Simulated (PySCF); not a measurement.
# Pb²⁺ at other levels of theory

Aim: see what other levels and later steps give for Pb²⁺.

Program: PySCF 2.14.0. Level of theory: method and basis as typed in the scripts. These are calculated values, not measurements.

5 further runs of the same task are left out: 3 for a known fault of the program, 2 that didn't finish.

### Step 1. The atom

Pb²⁺: 1 atom, charge 2, spin multiplicity 1.

### Step 2. The run that the others are compared with

input.py reads:

```python
from pyscf import gto, dft, tdscf

mol = gto.M(
    atom='Pb 0 0 0',
    basis='def2-svpd',
    ecp={'Pb': 'def2-svpd'},
    charge=2,
    spin=0,
    verbose=4,
)
mf = dft.RKS(mol, xc='lda,vwn')
mf.kernel()
td = tdscf.TDA(mf)
td.nstates = 4
td.kernel()
td.analyze(verbose=3)
mf.dip_moment()
print('orbital energies (hartree):', mf.mo_energy[..., max(0, mol.nelec[1]-3):mol.nelec[0]+3].round(4))
```

Launch:

```console
> OMP_NUM_THREADS=1 python input.py
```

Standard output, shortened:

```text
[lines on the frontier levels of each cycle are left out]
PySCF version 2.14.0

[INPUT] verbose = 4
[INPUT] num. atoms = 1
[INPUT] num. electrons = 20
[INPUT] charge = 2
[INPUT] spin (= nelec alpha-beta = 2S) = 0
[INPUT] symmetry False subgroup None
[INPUT] Mole.unit = angstrom
[INPUT] Symbol           X                Y                Z      unit          X                Y                Z       unit  Magmom
[INPUT]  1 Pb     0.000000000000   0.000000000000   0.000000000000 AA    0.000000000000   0.000000000000   0.000000000000 Bohr   0.0

nuclear repulsion = 0
number of shells = 12
number of NR pGTOs = 67
number of NR cGTOs = 32
basis = def2-svpd
ecp = {'Pb': 'def2-svpd'}

******** <class 'pyscf.dft.rks.RKS'> ********
method = RKS
initial guess = minao
damping factor = 0
level_shift factor = 0
DIIS = <class 'pyscf.scf.diis.CDIIS'>
diis_start_cycle = 1
diis_space = 8
diis_damp = 0
SCF conv_tol = 1e-09
SCF conv_tol_grad = None
SCF max_cycles = 50
direct_scf = True
direct_scf_tol = 1e-13
XC library pyscf.dft.libxc version 7.0.0
    S. Lehtola, C. Steigemann, M. J.T. Oliveira, and M. A.L. Marques.,  SoftwareX 7, 1–5 (2018)
XC functionals = lda,vwn
    P. A. M. Dirac.,  Math. Proc. Cambridge Philos. Soc. 26, 376 (1930)
    F. Bloch.,  Z. Phys. 57, 545 (1929)
    S. H. Vosko, L. Wilk, and M. Nusair.,  Can. J. Phys. 58, 1200 (1980)
radial grids:
    Treutler-Ahlrichs [JCP 102, 346 (1995); DOI:10.1063/1.469408] (M4) radial grids

becke partition: Becke, JCP 88, 2547 (1988); DOI:10.1063/1.454033
pruning grids: <function nwchem_prune>
grids dens level: 3
symmetrized grids: False
atomic radii adjust function: <function treutler_atomic_radii_adjust>
small_rho_cutoff = 0
Set gradient conv threshold to 3.16228e-05
Initial guess from minao.
tot grids = 23232
init E= -168.959707021055
cycle= 1 E= -191.482931504193  delta_E= -22.5  |g|= 1.44  |ddm|= 13.3
cycle= 2 E= -191.697783009436  delta_E= -0.215  |g|= 0.73  |ddm|= 4.19
cycle= 3 E= -191.788095910148  delta_E= -0.0903  |g|= 0.053  |ddm|= 1.25
cycle= 4 E= -191.788709771784  delta_E= -0.000614  |g|= 0.000834  |ddm|= 0.139
cycle= 5 E= -191.78870988566  delta_E= -1.14e-07  |g|= 1.05e-05  |ddm|= 0.00069
cycle= 6 E= -191.788709885688  delta_E= -2.79e-11  |g|= 9.37e-08  |ddm|= 5.62e-05
Extra cycle  E= -191.788709885688  delta_E= 3.13e-13  |g|= 2.42e-08  |ddm|= 5.59e-07
converged SCF energy = -191.788709885688

******** <class 'pyscf.tdscf.rks.TDA'> for <class 'pyscf.dft.rks.RKS'> ********
nstates = 4 singlet
deg_eia_thresh = 1.000e-03
wfnsym = None
conv_tol = 1e-05
eigh lindep = 1e-12
eigh level_shift = 0
eigh max_cycle = 100

Excitation energies (eV)
[12.74975978 12.74975978 12.74975978 19.01032908]

** Singlet excitation energies and oscillator strengths **
Excited State   1:     12.74976 eV     97.24 nm  f=0.8022
Excited State   2:     12.74976 eV     97.24 nm  f=0.8022
Excited State   3:     12.74976 eV     97.24 nm  f=0.8022
Excited State   4:     19.01033 eV     65.22 nm  f=0.0000

WARN: System has nonzero charge 2; the dipole moment is origin-dependent.
Location of origin: [0. 0. 0.]

Dipole moment(X, Y, Z, Debye): -0.00000, -0.00000,  0.00000
orbital energies (hartree): [-1.3891 -1.3891 -1.0221 -0.6427 -0.6427 -0.6427]
```

It took 0.84 s on 1 thread of Intel Xeon 6975P-C, shared host; peak memory 0.12 GiB.

It gives: E(SCF) = -191.788710 Eh, 6 cycles, excitations 12.75, 12.75, 12.75, 19.01 eV.

The absorption lines that the run found.

excitation energy (eV) (relative intensity): 12.75 (100)

### Step 3. Pbe

Edit 1 changes functional: lda,vwn → pbe.

input.py: that of step 2 with these lines changed.

```diff
@@ -10,3 +10,3 @@
 )
-mf = dft.RKS(mol, xc='lda,vwn')
+mf = dft.RKS(mol, xc='pbe')
 mf.kernel()
```

Launch:

```console
> OMP_NUM_THREADS=1 python input.py
```

Standard output:

```text
PySCF version 2.14.0

[INPUT] verbose = 4
[INPUT] num. atoms = 1
[INPUT] num. electrons = 20
[INPUT] charge = 2
[INPUT] spin (= nelec alpha-beta = 2S) = 0
[INPUT] symmetry False subgroup None
[INPUT] Mole.unit = angstrom
[INPUT] Symbol           X                Y                Z      unit          X                Y                Z       unit  Magmom
[INPUT]  1 Pb     0.000000000000   0.000000000000   0.000000000000 AA    0.000000000000   0.000000000000   0.000000000000 Bohr   0.0

nuclear repulsion = 0
number of shells = 12
number of NR pGTOs = 67
number of NR cGTOs = 32
basis = def2-svpd
ecp = {'Pb': 'def2-svpd'}

******** <class 'pyscf.dft.rks.RKS'> ********
method = RKS
initial guess = minao
damping factor = 0
level_shift factor = 0
DIIS = <class 'pyscf.scf.diis.CDIIS'>
diis_start_cycle = 1
diis_space = 8
diis_damp = 0
SCF conv_tol = 1e-09
SCF conv_tol_grad = None
SCF max_cycles = 50
direct_scf = True
direct_scf_tol = 1e-13
XC library pyscf.dft.libxc version 7.0.0
    S. Lehtola, C. Steigemann, M. J.T. Oliveira, and M. A.L. Marques.,  SoftwareX 7, 1–5 (2018)
XC functionals = pbe
    J. P. Perdew, K. Burke, and M. Ernzerhof.,  Phys. Rev. Lett. 77, 3865 (1996)
    J. P. Perdew, K. Burke, and M. Ernzerhof.,  Phys. Rev. Lett. 78, 1396 (1997)
    J. P. Perdew, K. Burke, and M. Ernzerhof.,  Phys. Rev. Lett. 77, 3865 (1996)
    J. P. Perdew, K. Burke, and M. Ernzerhof.,  Phys. Rev. Lett. 78, 1396 (1997)
radial grids:
    Treutler-Ahlrichs [JCP 102, 346 (1995); DOI:10.1063/1.469408] (M4) radial grids

becke partition: Becke, JCP 88, 2547 (1988); DOI:10.1063/1.454033
pruning grids: <function nwchem_prune>
grids dens level: 3
symmetrized grids: False
atomic radii adjust function: <function treutler_atomic_radii_adjust>
small_rho_cutoff = 0
Set gradient conv threshold to 3.16228e-05
Initial guess from minao.
tot grids = 23232
init E= -169.269471437295
  HOMO = -1.17920780933497  LUMO = -0.703924723126001  gap/eV = 12.93311
cycle= 1 E= -191.8024925922  delta_E= -22.5  |g|=  1.4  |ddm|= 13.3
  HOMO = -0.909353193491044  LUMO = -0.568393025354109  gap/eV = 9.27800
cycle= 2 E= -192.013804855885  delta_E= -0.211  |g|= 0.707  |ddm|= 4.24
  HOMO = -1.01861130804927  LUMO = -0.639211498657399  gap/eV = 10.32399
cycle= 3 E= -192.099681149916  delta_E= -0.0859  |g|= 0.0472  |ddm|= 1.29
  HOMO = -1.00566681751437  LUMO = -0.630752741268465  gap/eV = 10.20193
cycle= 4 E= -192.100172406861  delta_E= -0.000491  |g|= 0.000767  |ddm|= 0.128
  HOMO = -1.0059247441925  LUMO = -0.630985369620549  gap/eV = 10.20262
cycle= 5 E= -192.100172513507  delta_E= -1.07e-07  |g|= 4.14e-06  |ddm|= 0.00134
  HOMO = -1.00592926011773  LUMO = -0.630989221143902  gap/eV = 10.20264
cycle= 6 E= -192.10017251351  delta_E= -3.24e-12  |g|= 4.36e-08  |ddm|= 1.92e-05
  HOMO = -1.00592923625736  LUMO = -0.630989204897427  gap/eV = 10.20264
Extra cycle  E= -192.10017251351  delta_E= 1.14e-13  |g|= 4.24e-09  |ddm|= 1e-07
converged SCF energy = -192.10017251351

******** <class 'pyscf.tdscf.rks.TDA'> for <class 'pyscf.dft.rks.RKS'> ********
nstates = 4 singlet
deg_eia_thresh = 1.000e-03
wfnsym = None
conv_tol = 1e-05
eigh lindep = 1e-12
eigh level_shift = 0
eigh max_cycle = 100

Excitation energies (eV)
[12.58552132 12.58552132 12.58552132 18.51760845]

** Singlet excitation energies and oscillator strengths **
Excited State   1:     12.58552 eV     98.51 nm  f=0.8203
Excited State   2:     12.58552 eV     98.51 nm  f=0.8203
Excited State   3:     12.58552 eV     98.51 nm  f=0.8203
Excited State   4:     18.51761 eV     66.95 nm  f=0.0000

WARN: System has nonzero charge 2; the dipole moment is origin-dependent.
Location of origin: [0. 0. 0.]

Dipole moment(X, Y, Z, Debye): -0.00000,  0.00000, -0.00000
orbital energies (hartree): [-1.3885 -1.3885 -1.0059 -0.631  -0.631  -0.631 ]
```

Wall time 1.4 s (1 thread of Intel Xeon 6975P-C, shared host); peak memory 0.16 GiB.

Result: E(SCF) = -192.100173 Eh, 6 cycles, excitations 12.59, 12.59, 12.59, 18.52 eV.

Spectrum from the printed roots.

```json
{"excitation energy (eV)": "12.59", "relative intensity": "100"}
```

### Step 4. Population analysis

Edit 2 changes step after the SCF: tda → analyze.

input.py: that of step 2 with these lines changed.

```diff
@@ -1,2 +1,2 @@
-from pyscf import gto, dft, tdscf
+from pyscf import gto, dft
 
@@ -12,6 +12,3 @@
 mf.kernel()
-td = tdscf.TDA(mf)
-td.nstates = 4
-td.kernel()
-td.analyze(verbose=3)
+mf.mulliken_pop()
 mf.dip_moment()
```

Launch:

```console
> OMP_NUM_THREADS=1 python input.py
```

Standard output:

```text
PySCF version 2.14.0

[INPUT] verbose = 4
[INPUT] num. atoms = 1
[INPUT] num. electrons = 20
[INPUT] charge = 2
[INPUT] spin (= nelec alpha-beta = 2S) = 0
[INPUT] symmetry False subgroup None
[INPUT] Mole.unit = angstrom
[INPUT] Symbol           X                Y                Z      unit          X                Y                Z       unit  Magmom
[INPUT]  1 Pb     0.000000000000   0.000000000000   0.000000000000 AA    0.000000000000   0.000000000000   0.000000000000 Bohr   0.0

nuclear repulsion = 0
number of shells = 12
number of NR pGTOs = 67
number of NR cGTOs = 32
basis = def2-svpd
ecp = {'Pb': 'def2-svpd'}

******** <class 'pyscf.dft.rks.RKS'> ********
method = RKS
initial guess = minao
damping factor = 0
level_shift factor = 0
DIIS = <class 'pyscf.scf.diis.CDIIS'>
diis_start_cycle = 1
diis_space = 8
diis_damp = 0
SCF conv_tol = 1e-09
SCF conv_tol_grad = None
SCF max_cycles = 50
direct_scf = True
direct_scf_tol = 1e-13
XC library pyscf.dft.libxc version 7.0.0
    S. Lehtola, C. Steigemann, M. J.T. Oliveira, and M. A.L. Marques.,  SoftwareX 7, 1–5 (2018)
XC functionals = lda,vwn
    P. A. M. Dirac.,  Math. Proc. Cambridge Philos. Soc. 26, 376 (1930)
    F. Bloch.,  Z. Phys. 57, 545 (1929)
    S. H. Vosko, L. Wilk, and M. Nusair.,  Can. J. Phys. 58, 1200 (1980)
radial grids:
    Treutler-Ahlrichs [JCP 102, 346 (1995); DOI:10.1063/1.469408] (M4) radial grids

becke partition: Becke, JCP 88, 2547 (1988); DOI:10.1063/1.454033
pruning grids: <function nwchem_prune>
grids dens level: 3
symmetrized grids: False
atomic radii adjust function: <function treutler_atomic_radii_adjust>
small_rho_cutoff = 0
Set gradient conv threshold to 3.16228e-05
Initial guess from minao.
tot grids = 23232
init E= -168.959707021055
  HOMO = -1.19414300730237  LUMO = -0.715049012306071  gap/eV = 13.03681
cycle= 1 E= -191.482931504193  delta_E= -22.5  |g|= 1.44  |ddm|= 13.3
  HOMO = -0.922585012075426  LUMO = -0.574742832450551  gap/eV = 9.46527
cycle= 2 E= -191.697783009436  delta_E= -0.215  |g|= 0.73  |ddm|= 4.19
  HOMO = -1.03478814174057  LUMO = -0.650670519012837  gap/eV = 10.45237
cycle= 3 E= -191.788095910148  delta_E= -0.0903  |g|= 0.053  |ddm|= 1.25
  HOMO = -1.02175300229726  LUMO = -0.642357046371032  gap/eV = 10.32389
cycle= 4 E= -191.788709771784  delta_E= -0.000614  |g|= 0.000834  |ddm|= 0.139
  HOMO = -1.02211125488569  LUMO = -0.642726572427641  gap/eV = 10.32358
cycle= 5 E= -191.78870988566  delta_E= -1.14e-07  |g|= 1.05e-05  |ddm|= 0.00069
  HOMO = -1.02211962606442  LUMO = -0.642732576135027  gap/eV = 10.32365
cycle= 6 E= -191.788709885688  delta_E= -2.79e-11  |g|= 9.37e-08  |ddm|= 5.62e-05
  HOMO = -1.02211959734762  LUMO = -0.642732571871935  gap/eV = 10.32365
Extra cycle  E= -191.788709885688  delta_E= 3.13e-13  |g|= 2.42e-08  |ddm|= 5.59e-07
converged SCF energy = -191.788709885688
 ** Mulliken pop  **
pop of  0 Pb 5s           3.01088
pop of  0 Pb 6s          -0.93650
pop of  0 Pb 7s           1.71139
pop of  0 Pb 8s           0.20650
pop of  0 Pb 9s           0.00774
pop of  0 Pb 5px          1.13488
pop of  0 Pb 5py          1.13488
pop of  0 Pb 5pz          1.13488
pop of  0 Pb 6px          0.86620
pop of  0 Pb 6py          0.86620
pop of  0 Pb 6pz          0.86620
pop of  0 Pb 7px         -0.00154
pop of  0 Pb 7py         -0.00154
pop of  0 Pb 7pz         -0.00154
pop of  0 Pb 8px          0.00045
pop of  0 Pb 8py          0.00045
pop of  0 Pb 8pz          0.00045
pop of  0 Pb 5dxy         1.94218
pop of  0 Pb 5dyz         1.94218
pop of  0 Pb 5dz^2        1.94218
pop of  0 Pb 5dxz         1.94218
pop of  0 Pb 5dx2-y2      1.94218
pop of  0 Pb 6dxy         0.05923
pop of  0 Pb 6dyz         0.05923
pop of  0 Pb 6dz^2        0.05923
pop of  0 Pb 6dxz         0.05923
pop of  0 Pb 6dx2-y2      0.05923
pop of  0 Pb 7dxy        -0.00141
pop of  0 Pb 7dyz        -0.00141
pop of  0 Pb 7dz^2       -0.00141
pop of  0 Pb 7dxz        -0.00141
pop of  0 Pb 7dx2-y2     -0.00141
 ** Mulliken atomic charges  **
charge of    0Pb =      2.00000

WARN: System has nonzero charge 2; the dipole moment is origin-dependent.
Location of origin: [0. 0. 0.]

Dipole moment(X, Y, Z, Debye): -0.00000, -0.00000,  0.00000
orbital energies (hartree): [-1.3891 -1.3891 -1.0221 -0.6427 -0.6427 -0.6427]
```

Run time: 0.58 s. Hardware: 1 thread of Intel Xeon 6975P-C, shared host.

Result: E(SCF) = -191.788710 Eh (no change), 6 cycles.

(Continued in part 2 of 2.)
